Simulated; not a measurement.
# AlClH6O2Si2: single points with varied inputs

Aim: run AlClH6O2Si2 under a spread of inputs, and see what each costs and gives.

Computed with an electronic-structure code, Gaussian basis. Level: the settings change from run to run.

## Step 1: The relaxed structure

The structure was relaxed beforehand with PBE0-D4 in a triple-zeta def2 set.

SMILES `[SiH3][O][Al]([Cl])[O][SiH3]`, 12 atoms, charge 0, spin multiplicity 1.

Atoms are counted from 1 here; the program's logs count them from 0.

Bond lengths: Si1–O2 1.627 Å, Si1–H7 1.486 Å, Si1–H8 1.486 Å, Si1–H9 1.486 Å, O2–Al3 1.663 Å, Al3–Cl4 2.078 Å, Al3–O5 1.663 Å, O5–Si6 1.627 Å, Si6–H10 1.486 Å, Si6–H11 1.486 Å, Si6–H12 1.486 Å. Angles: O2–Si1–H7 109.6°, O2–Si1–H8 110.1°, O2–Si1–H9 109.8°, H7–Si1–H8 109.0°, H7–Si1–H9 109.1°, H8–Si1–H9 109.2°, Si1–O2–Al3 170.3°, O2–Al3–Cl4 119.6°, O2–Al3–O5 120.8°, Cl4–Al3–O5 119.6°, Al3–O5–Si6 169.4°, O5–Si6–H10 109.8°, O5–Si6–H11 110.1°, O5–Si6–H12 109.6°, H10–Si6–H11 109.2°, H10–Si6–H12 109.1°, H11–Si6–H12 109.0°.

## Step 2: B3LYP/def2-mTZVPP

This run has coordinates scaled by 0.96, D3(BJ) with three-body dispersion, the search for lower states set to off.

Contents of in.yaml:

```yaml
crystal:
  periodic: [false, false, false]
  atoms:
    - {symbol: Si, position_ang: [-2.381354, -1.071053, 1.228957]}
    - {symbol: O, position_ang: [-1.022058, -0.805862, 0.506452]}
    - {symbol: Al, position_ang: [0.376774, -0.803088, -0.262946]}
    - {symbol: Cl, position_ang: [1.183977, -2.531651, -0.846605]}
    - {symbol: O, position_ang: [1.137535, 0.566476, -0.571051]}
    - {symbol: Si, position_ang: [2.078875, 1.737845, -0.997916]}
    - {symbol: H, position_ang: [-3.074306, 0.161857, 1.414435]}
    - {symbol: H, position_ang: [-3.190315, -1.945916, 0.444457]}
    - {symbol: H, position_ang: [-2.143385, -1.669027, 2.502412]}
    - {symbol: H, position_ang: [3.211916, 1.786520, -0.132122]}
    - {symbol: H, position_ang: [2.523348, 1.546703, -2.340173]}
    - {symbol: H, position_ang: [1.372913, 2.974396, -0.913068]}
basis:
  gaussian: {orbitals: def2-mTZVPP}
hamiltonian: {xc: {name: B3LYP}, dispersion: d3bjatm}
scf: {lower_state_search: off}
output: {forces: true}
```

The run is started by

```sh
dft run in.yaml --threads 4 --pin off --events-out ev --progress --plain --max-ram 11315MiB
```

The program printed, cut to the lines that bear on the results:

```text
Functional definition: B3LYP
  name "B3LYP"
  cite "Stephens, Devlin, Chabalowski & Frisch, J. Phys. Chem. 98, 11623 (1994) doi:10.1021/j100096a001"
  cite "Becke, Phys. Rev. A 38, 3098 (1988) doi:10.1103/PhysRevA.38.3098"
  cite "Lee, Yang & Parr, Phys. Rev. B 37, 785 (1988) doi:10.1103/PhysRevB.37.785"
  cite "Vosko, Wilk & Nusair, Can. J. Phys. 58, 1200 (1980) doi:10.1139/p80-159"
[...]
1653 factors; integrals over basis functions are off by at most 1.2e-3 eV
[...]
mean field -39077.61938372 eV, -1436.0760245901 hartree, gradient 4.5e-6 eV, S^2 0.000000; 0 other end points of the search recorded, 0 dependent functions left out
[...]
reference -39077.61973070 eV, -1436.0760373411 hartree; 40, 40 occupied and 141, 141 virtual orbitals, 1653 factors
Total energy: -39078.14523247 eV, -1436.0953491750 hartree
Atom 0 at    -2.381354    -1.071053     1.228957 Å, force    -1.678049    -0.299204     0.897416 eV/Å
Atom 1 at    -1.022058    -0.805862     0.506452 Å, force     0.158906     0.487064    -0.039022 eV/Å
Atom 2 at     0.376774    -0.803088    -0.262946 Å, force     0.327327    -0.699696    -0.236534 eV/Å
Atom 3 at     1.183977    -2.531651    -0.846605 Å, force     0.873556    -1.870535    -0.632055 eV/Å
Atom 4 at     1.137535     0.566476    -0.571051 Å, force    -0.460593     0.140289     0.273147 eV/Å
Atom 5 at     2.078875     1.737845    -0.997916 Å, force     1.141432     1.463303    -0.514868 eV/Å
Atom 6 at    -3.074306     0.161857     1.414435 Å, force    -0.615114     0.979722     0.179950 eV/Å
Atom 7 at    -3.190315    -1.945916     0.444457 Å, force    -0.696555    -0.715943    -0.610553 eV/Å
Atom 8 at    -2.143385    -1.669027     2.502412 Å, force     0.145607    -0.489464     1.046763 eV/Å
Atom 9 at     3.211916     1.786520    -0.132122 Å, force     0.942724     0.078170     0.681541 eV/Å
Atom 10 at     2.523348     1.546703    -2.340173 Å, force     0.387596    -0.117337    -1.094608 eV/Å
Atom 11 at     1.372913     2.974396    -0.913068 Å, force    -0.526837     1.043633     0.048824 eV/Å
Dipole moment:    -0.056226     0.119683     0.039309 e Å
Checks for a lower state left out: stability, starts, cluster_reference, orbital_swaps, neighbouring_geometries, increment
```

Run time: 2.9 s. Hardware: 4 threads of Arm Neoverse V1, shared host; peak memory 0.43 GiB.

Largest force 2.159 eV/Å, dipole 0.66 D.

## Step 3: BHLYP/cc-pVTZ

Options: atoms shaken by 0.15 Å, relativity set to none, the search for lower states set to light.

Contents of in.yaml:

```yaml
crystal:
  periodic: [false, false, false]
  atoms:
    - {symbol: Si, position_ang: [-2.522752, -0.946708, 1.149032]}
    - {symbol: O, position_ang: [-1.277457, -0.777157, 0.595715]}
    - {symbol: Al, position_ang: [0.429679, -0.753482, -0.162537]}
    - {symbol: Cl, position_ang: [1.169252, -2.572448, -0.900419]}
    - {symbol: O, position_ang: [0.779433, 0.543234, -0.660834]}
    - {symbol: Si, position_ang: [2.165082, 1.803664, -0.930427]}
    - {symbol: H, position_ang: [-3.061438, 0.087303, 1.476900]}
    - {symbol: H, position_ang: [-3.520613, -2.101880, 0.373142]}
    - {symbol: H, position_ang: [-2.198957, -1.847961, 2.579738]}
    - {symbol: H, position_ang: [3.319995, 1.911708, 0.143265]}
    - {symbol: H, position_ang: [2.803673, 1.680390, -2.382017]}
    - {symbol: H, position_ang: [1.211582, 3.082430, -1.111048]}
basis:
  gaussian: {orbitals: cc-pVTZ}
hamiltonian: {xc: {name: BHLYP}, pseudopotentials: {relativity: none}}
scf: {lower_state_search: light}
output: {forces: true}
```

Same command.

The program printed, cut to the lines that bear on the results:

```text
Functional definition: BHLYP
  name "BHLYP"
  cite "Becke, J. Chem. Phys. 98, 1372 (1993) doi:10.1063/1.464304"
  cite "Becke, Phys. Rev. A 38, 3098 (1988) doi:10.1103/PhysRevA.38.3098"
  cite "Lee, Yang & Parr, Phys. Rev. B 37, 785 (1988) doi:10.1103/PhysRevB.37.785"
[...]
2005 factors; their error is unknown
[...]
mean field -39068.61017187 eV, -1435.7449421610 hartree, gradient 5.6e-5 eV, S^2 0.000000; 0 other end points of the search recorded, 0 dependent functions left out
[...]
reference -39068.61042402 eV, -1435.7449514274 hartree; 40, 40 occupied and 240, 240 virtual orbitals, 2005 factors
Total energy: -39068.61042402 eV, -1435.7449514274 hartree
Atom 0 at    -2.522752    -0.946708     1.149032 Å, force   -11.198531   -13.363750     6.223665 eV/Å
Atom 1 at    -1.277457    -0.777157     0.595715 Å, force    18.313617     2.142680    -8.627655 eV/Å
Atom 2 at     0.429679    -0.753482    -0.162537 Å, force    -7.208930   -12.698428     4.907740 eV/Å
Atom 3 at     1.169252    -2.572448    -0.900419 Å, force     0.038376     0.213859     0.442031 eV/Å
Atom 4 at     0.779433     0.543234    -0.660834 Å, force     7.864039    14.936483    -4.660876 eV/Å
Atom 5 at     2.165082     1.803664    -0.930427 Å, force    -2.846965     0.027018    -1.316889 eV/Å
Atom 6 at    -3.061438     0.087303     1.476900 Å, force    -4.577560     7.659866     2.221666 eV/Å
Atom 7 at    -3.520613    -2.101880     0.373142 Å, force     1.213818     2.028570     0.856550 eV/Å
Atom 8 at    -2.198957    -1.847961     2.579738 Å, force    -0.835168     1.277012    -1.575824 eV/Å
Atom 9 at     3.319995     1.911708     0.143265 Å, force    -1.577672    -0.442393    -0.932168 eV/Å
Atom 10 at     2.803673     1.680390    -2.382017 Å, force    -0.642693    -0.386346     1.794124 eV/Å
Atom 11 at     1.211582     3.082430    -1.111048 Å, force     1.457666    -1.394570     0.667637 eV/Å
Dipole moment:     1.082115     0.855889    -0.228787 e Å
```

Run time: 8 s. Hardware: 4 threads of Arm Neoverse V1, shared host; peak memory 1.1 GiB.

Largest force 20.357 eV/Å, dipole 6.72 D.

## Step 4: B3LYP/def2-TZVPP

Set apart from the defaults: unrestricted orbitals.

Contents of in.yaml:

```yaml
crystal:
  periodic: [false, false, false]
  atoms:
    - {symbol: Si, position_ang: [-2.480577, -1.115681, 1.280164]}
    - {symbol: O, position_ang: [-1.064644, -0.839439, 0.527554]}
    - {symbol: Al, position_ang: [0.392473, -0.836550, -0.273902]}
    - {symbol: Cl, position_ang: [1.233309, -2.637137, -0.881881]}
    - {symbol: O, position_ang: [1.184933, 0.590079, -0.594845]}
    - {symbol: Si, position_ang: [2.165495, 1.810256, -1.039496]}
    - {symbol: H, position_ang: [-3.202402, 0.168601, 1.473370]}
    - {symbol: H, position_ang: [-3.323245, -2.026995, 0.462976]}
    - {symbol: H, position_ang: [-2.232693, -1.738570, 2.606679]}
    - {symbol: H, position_ang: [3.345746, 1.860958, -0.137627]}
    - {symbol: H, position_ang: [2.628488, 1.611149, -2.437680]}
    - {symbol: H, position_ang: [1.430118, 3.098330, -0.951112]}
basis:
  gaussian: {orbitals: def2-TZVPP}
magnetization: {spin_polarized: true, initial_magnetization: 0}
hamiltonian: {xc: {name: B3LYP}}
```

The command is unchanged.

The program printed, cut to the lines that bear on the results:

```text
Functional definition: B3LYP
  name "B3LYP"
  cite "Stephens, Devlin, Chabalowski & Frisch, J. Phys. Chem. 98, 11623 (1994) doi:10.1021/j100096a001"
  cite "Becke, Phys. Rev. A 38, 3098 (1988) doi:10.1103/PhysRevA.38.3098"
  cite "Lee, Yang & Parr, Phys. Rev. B 37, 785 (1988) doi:10.1103/PhysRevB.37.785"
  cite "Vosko, Wilk & Nusair, Can. J. Phys. 58, 1200 (1980) doi:10.1139/p80-159"
[...]
1844 factors; their error is unknown
[...]
mean field -39079.37613926 eV, -1436.1405841653 hartree, gradient 2.3e-5 eV, S^2 0.000000; 0 other end points of the search recorded, 0 dependent functions left out
reference -39079.37649599 eV, -1436.1405972748 hartree; 40, 40 occupied and 274, 274 virtual orbitals, 1844 factors
Total energy: -39079.37649599 eV, -1436.1405972748 hartree
```

It took 12 s on 4 threads of Arm Neoverse V1, shared host; peak memory 1.4 GiB.

⟨S²⟩ 0.000.

## Step 5: wB97X/6-31G*

Set apart from the defaults: the search for lower states set to off.

Edit in.yaml of step 4 so:

```diff
@@ -16,4 +16,5 @@
 basis:
-  gaussian: {orbitals: def2-TZVPP}
-magnetization: {spin_polarized: true, initial_magnetization: 0}
-hamiltonian: {xc: {name: B3LYP}}
+  gaussian: {orbitals: "6-31G*"}
+hamiltonian: {xc: {name: wB97X}}
+scf: {lower_state_search: off}
+output: {forces: true}
```

Same command.

The program printed, cut to the lines that bear on the results:

```text
Functional definition: wB97X
  name "wB97X"
  cite "Chai & Head-Gordon, J. Chem. Phys. 128, 084106 (2008) doi:10.1063/1.2834918"
  cite "Becke, J. Chem. Phys. 107, 8554 (1997) doi:10.1063/1.475007"
[...]
  # The coefficients of nought are those of the uniform gas.
[...]
      + exact_x_lr(omega)
[...]
      + integral(e_c_pw_opposite_spin*poly(b97_u_opposite, 1, cos1, cos2, cos3, cos4))
[...]
1103 factors; integrals over basis functions are off by at most 7.9e-4 eV
342 factors; integrals over basis functions are off by at most 5.2e-6 eV
[...]
mean field -39069.98290803 eV, -1435.7953892846 hartree, gradient 3.7e-6 eV, S^2 0.000000; 0 other end points of the search recorded, 0 dependent functions left out
[...]
reference -39069.98286434 eV, -1435.7953876791 hartree; 40, 40 occupied and 78, 78 virtual orbitals, 1103 factors
Total energy: -39069.98286434 eV, -1435.7953876791 hartree
[...]
Atom 4 at     1.184933     0.590079    -0.594845 Å, force    -0.077415    -0.020324     0.039111 eV/Å
Atom 5 at     2.165495     1.810256    -1.039496 Å, force     0.310161     0.384114    -0.125288 eV/Å
Atom 6 at    -3.202402     0.168601     1.473370 Å, force    -0.031438    -0.016761     0.015828 eV/Å
Atom 7 at    -3.323245    -2.026995     0.462976 Å, force    -0.037336    -0.001323     0.018155 eV/Å
Atom 8 at    -2.232693    -1.738570     2.606679 Å, force    -0.040215     0.000230     0.013534 eV/Å
Atom 9 at     3.345746     1.860958    -0.137627 Å, force     0.018210     0.035318    -0.015530 eV/Å
Atom 10 at     2.628488     1.611149    -2.437680 Å, force     0.018575     0.034825    -0.008962 eV/Å
Atom 11 at     1.430118     3.098330    -0.951112 Å, force     0.029729     0.020431    -0.015521 eV/Å
Dipole moment:    -0.099927     0.214096     0.071166 e Å
Checks for a lower state left out: stability, starts, cluster_reference, orbital_swaps, neighbouring_geometries, increment
```

Wall time 3.9 s (4 threads of Arm Neoverse V1, shared host); peak memory 0.28 GiB.

Largest force 0.509 eV/Å, dipole 1.19 D.

## Step 6: revPBE/cc-pVDZ

Set apart from the defaults: charge -1, multiplicity 2.

Edit in.yaml of step 5 so:

```diff
@@ -16,5 +16,5 @@
 basis:
-  gaussian: {orbitals: "6-31G*"}
-hamiltonian: {xc: {name: wB97X}}
-scf: {lower_state_search: off}
-output: {forces: true}
+  gaussian: {orbitals: cc-pVDZ}
+total_charge: -1
+magnetization: {spin_polarized: true, initial_magnetization: 1}
+hamiltonian: {xc: {name: revPBE}}
```

Launched as before.

The program printed:

```text
Functional definition: revPBE
  name "revPBE"
  cite "Zhang & Yang, Phys. Rev. Lett. 80, 890 (1998) doi:10.1103/PhysRevLett.80.890"
  cite "Perdew, Burke & Ernzerhof, Phys. Rev. Lett. 77, 3865 (1996) doi:10.1103/PhysRevLett.77.3865"
  parameter kappa = 1.245
  parameter beta = 0.06672455060314922
  exchange = pbe_x(kappa = kappa, mu = beta*pi^2/3)
  correlation = pbe_c(beta = beta)
1611 factors; their error is unknown
mean field evaluation 1: about -39057.0261 eV, gradient 4.0e1 eV
mean field evaluation 2: about -39029.7674 eV, gradient 9.3e1 eV
mean field evaluation 4: about -39063.2464 eV, gradient 4.9e0 eV
mean field evaluation 8: about -39063.4203 eV, gradient 3.4e-1 eV
mean field evaluation 16: about -39063.3501 eV, gradient 1.4e-3 eV
mean field -39063.35012263 eV, -1435.5516389170 hartree, gradient 8.0e-5 eV, S^2 0.753494; 2 other end points of the search recorded, 0 dependent functions left out
reference -39063.35019133 eV, -1435.5516414417 hartree; 41, 40 occupied and 89, 90 virtual orbitals, 1611 factors
Total energy: -39063.35019133 eV, -1435.5516414417 hartree
```

Wall time 4 s (4 threads of Arm Neoverse V1, shared host); peak memory 0.27 GiB.

⟨S²⟩ 0.753.

## Step 7: wB97X/def2-SVPD

This run has charge -1, multiplicity 2, atoms shaken by 0.08 Å, high accuracy.

Contents of in.yaml:

```yaml
crystal:
  periodic: [false, false, false]
  atoms:
    - {symbol: Si, position_ang: [-2.365687, -1.048770, 1.209466]}
    - {symbol: O, position_ang: [-1.080347, -0.910733, 0.536466]}
    - {symbol: Al, position_ang: [0.490420, -0.828252, -0.222209]}
    - {symbol: Cl, position_ang: [1.291310, -2.700665, -0.933774]}
    - {symbol: O, position_ang: [1.167159, 0.619593, -0.721675]}
    - {symbol: Si, position_ang: [2.051528, 1.864145, -1.091300]}
    - {symbol: H, position_ang: [-3.193903, 0.175651, 1.432434]}
    - {symbol: H, position_ang: [-3.280586, -2.085394, 0.417703]}
    - {symbol: H, position_ang: [-2.152388, -1.697107, 2.613050]}
    - {symbol: H, position_ang: [3.342997, 1.889643, -0.179271]}
    - {symbol: H, position_ang: [2.585990, 1.617148, -2.475132]}
    - {symbol: H, position_ang: [1.321902, 3.145718, -1.072994]}
basis:
  gaussian: {orbitals: def2-SVPD}
total_charge: -1
magnetization: {spin_polarized: true, initial_magnetization: 1}
hamiltonian: {xc: {name: wB97X}}
accuracy: high
output: {forces: true}
```

Launched as before.

The program printed, cut to the lines that bear on the results:

```text
Functional definition: wB97X
  name "wB97X"
  cite "Chai & Head-Gordon, J. Chem. Phys. 128, 084106 (2008) doi:10.1063/1.2834918"
  cite "Becke, J. Chem. Phys. 107, 8554 (1997) doi:10.1063/1.475007"
[...]
  # The coefficients of nought are those of the uniform gas.
[...]
      + exact_x_lr(omega)
[...]
      + integral(e_c_pw_opposite_spin*poly(b97_u_opposite, 1, cos1, cos2, cos3, cos4))
3710 factors; integrals over basis functions are off by at most 4.0e-9 eV
819 factors; integrals over basis functions are off by at most 1.8e-9 eV
[...]
mean field -39057.44541830 eV, -1435.3346450353 hartree, gradient 7.7e-8 eV, S^2 0.751439; 0 other end points of the search recorded, 0 dependent functions left out
[...]
reference -39057.44541564 eV, -1435.3346449375 hartree; 41, 40 occupied and 152, 153 virtual orbitals, 3710 factors
Total energy: -39057.44541564 eV, -1435.3346449375 hartree
[...]
Atom 2 at     0.490420    -0.828252    -0.222209 Å, force     0.649065    -1.096216     2.764594 eV/Å
Atom 3 at     1.291310    -2.700665    -0.933774 Å, force    -0.134419    -0.481710    -0.787624 eV/Å
Atom 4 at     1.167159     0.619593    -0.721675 Å, force    -1.566227    -0.442529    -0.456381 eV/Å
Atom 5 at     2.051528     1.864145    -1.091300 Å, force     2.904261     0.901967    -0.340371 eV/Å
Atom 6 at    -3.193903     0.175651     1.432434 Å, force    -0.015899     0.184556    -0.072965 eV/Å
Atom 7 at    -3.280586    -2.085394     0.417703 Å, force     0.408398     0.856115     0.660497 eV/Å
Atom 8 at    -2.152388    -1.697107     2.613050 Å, force    -0.352546     0.417489    -0.627953 eV/Å
Atom 9 at     3.342997     1.889643    -0.179271 Å, force    -1.053365     0.315439    -0.592732 eV/Å
Atom 10 at     2.585990     1.617148    -2.475132 Å, force     0.029439     0.383027    -0.062972 eV/Å
Atom 11 at     1.321902     3.145718    -1.072994 Å, force    -0.103670     0.388221     0.116285 eV/Å
Dipole moment:    -0.267083     0.573973    -0.423270 e Å
```

Run time: 1.8 min. Hardware: 4 threads of Arm Neoverse V1, shared host; peak memory 2.8 GiB.

Largest force 10.096 eV/Å, ⟨S²⟩ 0.751.

## Step 8: B97/def2-mTZVP

Set apart from the defaults: finite nuclei, high accuracy.

Contents of in.yaml:

```yaml
crystal:
  periodic: [false, false, false]
  atoms:
    - {symbol: Si, position_ang: [-2.480577, -1.115681, 1.280164]}
    - {symbol: O, position_ang: [-1.064644, -0.839439, 0.527554]}
    - {symbol: Al, position_ang: [0.392473, -0.836550, -0.273902]}
    - {symbol: Cl, position_ang: [1.233309, -2.637137, -0.881881]}
    - {symbol: O, position_ang: [1.184933, 0.590079, -0.594845]}
    - {symbol: Si, position_ang: [2.165495, 1.810256, -1.039496]}
    - {symbol: H, position_ang: [-3.202402, 0.168601, 1.473370]}
    - {symbol: H, position_ang: [-3.323245, -2.026995, 0.462976]}
    - {symbol: H, position_ang: [-2.232693, -1.738570, 2.606679]}
    - {symbol: H, position_ang: [3.345746, 1.860958, -0.137627]}
    - {symbol: H, position_ang: [2.628488, 1.611149, -2.437680]}
    - {symbol: H, position_ang: [1.430118, 3.098330, -0.951112]}
basis:
  gaussian: {orbitals: def2-mTZVP, nuclear_model: gaussian}
hamiltonian: {xc: {name: B97}}
accuracy: high
output: {forces: true}
```

Launched as before.

The program printed, cut to the lines that bear on the results:

```text
Functional definition: B97
  name "B97"
  cite "Becke, J. Chem. Phys. 107, 8554 (1997) doi:10.1063/1.475007"
[...]
      + integral(e_c_pw_opposite_spin*poly(b97_u_opposite, cos0, cos1, cos2))
3027 factors; integrals over basis functions are off by at most 4.2e-8 eV
[...]
mean field -39069.49547399 eV, -1435.7774764141 hartree, gradient 8.5e-8 eV, S^2 0.000000; 0 other end points of the search recorded, 0 dependent functions left out
[...]
reference -39069.49547733 eV, -1435.7774765367 hartree; 40, 40 occupied and 114, 114 virtual orbitals, 3027 factors
Total energy: -39069.49547733 eV, -1435.7774765367 hartree
Atom 0 at    -2.480577    -1.115681     1.280164 Å, force    -0.370962    -0.078232     0.203687 eV/Å
Atom 1 at    -1.064644    -0.839439     0.527554 Å, force     0.125164     0.085033    -0.060261 eV/Å
Atom 2 at     0.392473    -0.836550    -0.273902 Å, force    -0.012921     0.024676     0.006723 eV/Å
Atom 3 at     1.233309    -2.637137    -0.881881 Å, force     0.148028    -0.317528    -0.107095 eV/Å
Atom 4 at     1.184933     0.590079    -0.594845 Å, force    -0.132141    -0.070917     0.068915 eV/Å
Atom 5 at     2.165495     1.810256    -1.039496 Å, force     0.265331     0.320266    -0.115358 eV/Å
Atom 6 at    -3.202402     0.168601     1.473370 Å, force    -0.017736    -0.006213     0.009873 eV/Å
Atom 7 at    -3.323245    -2.026995     0.462976 Å, force    -0.025084    -0.006666     0.007151 eV/Å
Atom 8 at    -2.232693    -1.738570     2.606679 Å, force    -0.022023    -0.001972     0.010766 eV/Å
Atom 9 at     3.345746     1.860958    -0.137627 Å, force     0.013430     0.019738    -0.006328 eV/Å
Atom 10 at     2.628488     1.611149    -2.437680 Å, force     0.014031     0.018647    -0.011099 eV/Å
Atom 11 at     1.430118     3.098330    -0.951112 Å, force     0.014881     0.013168    -0.006972 eV/Å
Dipole moment:    -0.079982     0.170177     0.055874 e Å
```

It took 23 s on 4 threads of Arm Neoverse V1, shared host; peak memory 1.1 GiB.

Largest force 0.432 eV/Å, dipole 0.94 D.

[end of part 1 of 2]
